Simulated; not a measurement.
# CrAuS2: the effect of functional

The system is CrAuS2.

```
Au Cr S
1.0
     1.74669    1.00845    7.01197
    -1.74669    1.00845    7.01197
     0.00000   -2.01690    7.01197
Au Cr S
1 1 2
Direct
  0.00000 0.00000 0.00000
  0.50000 0.50000 0.50000
  0.10768 0.10768 0.10768
  0.89232 0.89232 0.89232
```

The cell comes from a database or a generator and needn't be the stable form of this composition.

The cell isn't the ideal one: volume scaled by 0.96.

Alike in all runs:

| Property | Result |
| --- | --- |
| Program | unnamed code |
| Task | single point |
| Potentials or basis | all-electron LAPW, scalar-relativistic |
| Cutoff | 300 eV (chosen from the basis error) |
| Basis error allowed | 0.002 eV/atom |
| k mesh | 9 × 9 × 9 |
| Occupations | fermi-dirac, width 0.05 eV |
| Spin | collinear spin, ferromagnetic start |
| Starting moments | [0.0, 3.0, 0.0, 0.0] μB |

Q: One run gave: gap on the mesh 0.23 eV; pressure -3.1 GPa; moment 2.99 μB; largest force 0.33 eV/Å. Which functional did it use?
A. PBEsol
B. LDA
C. r2SCAN

A: B.

```csv
functional,gap on the mesh (eV),pressure (GPa),moment (μB),largest force (eV/Å)
LDA,0.23,-3.1,2.99,0.33
PBEsol,0.43,0.1,3.00,0.29
r2SCAN,1.10,4.4,3.00,0.02
```

Caveats: spin-orbit coupling is left out, which moves the levels of the heavy elements; an odd mesh through Γ misses points on the zone boundary, where band edges often lie; a cell with one magnetic atom can't hold antiferromagnetic order, which such compounds often take.

Wall-clock times with 4 atoms in the input: LDA single point, 73 s; PBEsol single point, 84 s; r2SCAN single point, 96 s. They ran on 4 threads of Intel Xeon at 2.7 GHz. Launch command: `dft run input.yaml --threads 4 --pin off --max-ram 12288MiB --backend cpu --events-out ev --progress --plain --runs-dir out`. The times give a sense of scale, and aren't a controlled comparison. The hosts were shared with other jobs. The program was a development build.
